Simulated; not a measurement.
# Molecular dynamics of GdSF

The input (input.yaml):

```yaml
crystal:
  lattice:
    - [7.6594, 0.0, 0.0]
    - [0.0, 7.6594, 0.0]
    - [0.0, 0.0, 6.8529]
  atoms:
    - { symbol: Gd, position: [0.25, 0.0, 0.2295], spin: 7.0 }
    - { symbol: Gd, position: [0.0, 0.25, 0.7705], spin: 7.0 }
    - { symbol: S, position: [0.25, 0.0, 0.645] }
    - { symbol: S, position: [0.0, 0.25, 0.355] }
    - { symbol: F, position: [0.0, 0.0, 0.0] }
    - { symbol: F, position: [0.25, 0.25, 0.0] }
    - { symbol: Gd, position: [0.25, 0.5, 0.2295], spin: 7.0 }
    - { symbol: Gd, position: [0.0, 0.75, 0.7705], spin: 7.0 }
    - { symbol: S, position: [0.25, 0.5, 0.645] }
    - { symbol: S, position: [0.0, 0.75, 0.355] }
    - { symbol: F, position: [0.0, 0.5, 0.0] }
    - { symbol: F, position: [0.25, 0.75, 0.0] }
    - { symbol: Gd, position: [0.75, 0.0, 0.2295], spin: 7.0 }
    - { symbol: Gd, position: [0.5, 0.25, 0.7705], spin: 7.0 }
    - { symbol: S, position: [0.75, 0.0, 0.645] }
    - { symbol: S, position: [0.5, 0.25, 0.355] }
    - { symbol: F, position: [0.5, 0.0, 0.0] }
    - { symbol: F, position: [0.75, 0.25, 0.0] }
    - { symbol: Gd, position: [0.75, 0.5, 0.2295], spin: 7.0 }
    - { symbol: Gd, position: [0.5, 0.75, 0.7705], spin: 7.0 }
    - { symbol: S, position: [0.75, 0.5, 0.645] }
    - { symbol: S, position: [0.5, 0.75, 0.355] }
    - { symbol: F, position: [0.5, 0.5, 0.0] }
    - { symbol: F, position: [0.75, 0.75, 0.0] }
magnetization:
  spin_polarized: true
basis:
  ecutwfc: 420.0
kpoints:
  mp_grid: { grid: [1, 1, 1] }
hamiltonian:
  xc: pbe
scf:
  occupations: { method: fermi_dirac, width: 0.05 }
  lower_state_search: "off"
md:
  timestep: 3.0
  n_steps: 200
  ensemble: nvt_nose_hoover
  temperature: 900.0
  initial_velocities: maxwell_boltzmann
  seed: 344605
  nose_hoover: { tau: 100.0, chain_length: 1 }
```

Launched with:

```bash
$ dft run input.yaml --threads 2 --pin off --max-ram 5120MiB --backend cpu --events-out ev --progress --plain --runs-dir out
```

It starts from an unrelaxed structure (largest force component 0.32 eV/Å).

Output, in part (step lines):

```
md step     0: t =     0.00 fs  T =   900.0 K  F+E_penalty+E_count = -88388.77224762 eV  E_kin = 2.675682 eV  conserved = -88386.09656564 eV  (19 SCF iters)
md step     1: t =     3.00 fs  T =   883.4 K  F+E_penalty+E_count = -88388.72285791 eV  E_kin = 2.626317 eV  conserved = -88386.09655136 eV  (10 SCF iters)
md step     2: t =     6.00 fs  T =   838.9 K  F+E_penalty+E_count = -88388.59005116 eV  E_kin = 2.494066 eV  conserved = -88386.09610794 eV  (10 SCF iters)
md step     3: t =     9.00 fs  T =   769.4 K  F+E_penalty+E_count = -88388.38210799 eV  E_kin = 2.287432 eV  conserved = -88386.09520751 eV  (10 SCF iters)
md step     4: t =    12.00 fs  T =   680.2 K  F+E_penalty+E_count = -88388.11462527 eV  E_kin = 2.022225 eV  conserved = -88386.09386554 eV  (10 SCF iters)
md step     5: t =    15.00 fs  T =   578.9 K  F+E_penalty+E_count = -88387.81002598 eV  E_kin = 1.720946 eV  conserved = -88386.09217474 eV  (10 SCF iters)
md step     6: t =    18.00 fs  T =   474.6 K  F+E_penalty+E_count = -88387.49590137 eV  E_kin = 1.411031 eV  conserved = -88386.09032314 eV  (10 SCF iters)
md step     7: t =    21.00 fs  T =   377.3 K  F+E_penalty+E_count = -88387.20197182 eV  E_kin = 1.121815 eV  conserved = -88386.08858102 eV  (10 SCF iters)
[... lines left out ...]
```

The steps, from the saved trajectory:

```
time (fs)  T (K)  potential energy less start (eV)  conserved less start (meV/atom)
      0.0    900                             0.000                             0.00
     18.0    475                             1.276                             0.26
     36.0    220                             2.059                             0.33
     54.0    474                             1.382                             0.17
     72.0    591                             1.213                             0.22
     90.0    594                             1.443                             0.24
    108.0    503                             1.968                             0.34
    126.0    570                             2.050                             0.35
    144.0    747                             1.930                             0.31
    162.0    716                             2.513                             0.45
    180.0    875                             2.553                             0.49
    198.0   1246                             2.192                             0.39
    216.0   1200                             3.103                             0.65
    234.0   1289                             3.515                             0.70
    252.0   1385                             3.868                             0.55
    270.0   1088                             5.219                             0.98
    288.0   1399                             4.674                             0.67
    306.0   1617                             4.355                             0.88
    324.0   1709                             4.187                             0.75
    342.0   1514                             4.609                             0.91
    360.0   1704                             3.643                             0.59
    378.0   1375                             3.997                             0.84
    396.0   1223                             3.792                             0.55
    414.0    961                             3.942                             0.66
    432.0    892                             3.606                             0.55
    450.0    897                             3.062                             0.53
    468.0   1007                             2.173                             0.43
    486.0    955                             1.708                             0.38
    504.0    709                             1.923                             0.41
    522.0    552                             2.026                             0.40
    540.0    526                             1.833                             0.36
    558.0    559                             1.501                             0.33
    576.0    564                             1.279                             0.25
    594.0    411                             1.596                             0.35
```

All steps were run. The conserved energy stayed within 0.98 meV per atom of its start (net change 0.36 meV per atom), so the integration is sound. The mean temperature of the second half is 12 % above the set value. A run of 0.6 ps of so small a system gives no equilibrium averages. Limits of this set-up: coarse k mesh.

Mean squared displacements from the first frame to the last, about the centre of mass: Gd 0.02 Å², S 0.02 Å², F 0.03 Å².

Last frame:

```xyz
24
Lattice="7.6594 0.0000 0.0000 0.0000 7.6594 0.0000 0.0000 0.0000 6.8529" Properties=species:S:1:pos:R:3
Gd 2.083 -0.017 1.556
Gd 0.049 1.973 5.340
S 1.926 0.042 4.334
S -0.051 1.997 2.318
F -0.235 0.001 0.005
F 1.925 2.029 0.073
Gd 1.885 3.721 1.497
Gd -0.001 5.786 5.338
S 1.828 3.715 4.461
S 0.033 5.768 2.462
F 0.008 3.915 0.149
F 2.019 5.734 -0.048
Gd 5.782 -0.002 1.758
Gd 3.737 1.951 5.159
S 5.784 -0.003 4.502
S 3.634 1.869 2.536
F 3.808 -0.115 0.026
F 5.583 1.988 0.021
Gd 5.809 3.802 1.476
Gd 3.700 5.728 5.194
S 5.819 3.893 4.443
S 3.888 5.646 2.551
F 3.866 3.990 0.090
F 5.658 5.810 0.135
```

Time of the run: 27 min on 2 threads of Arm Neoverse V1, with other jobs on the host, peak memory 0.73 GiB.
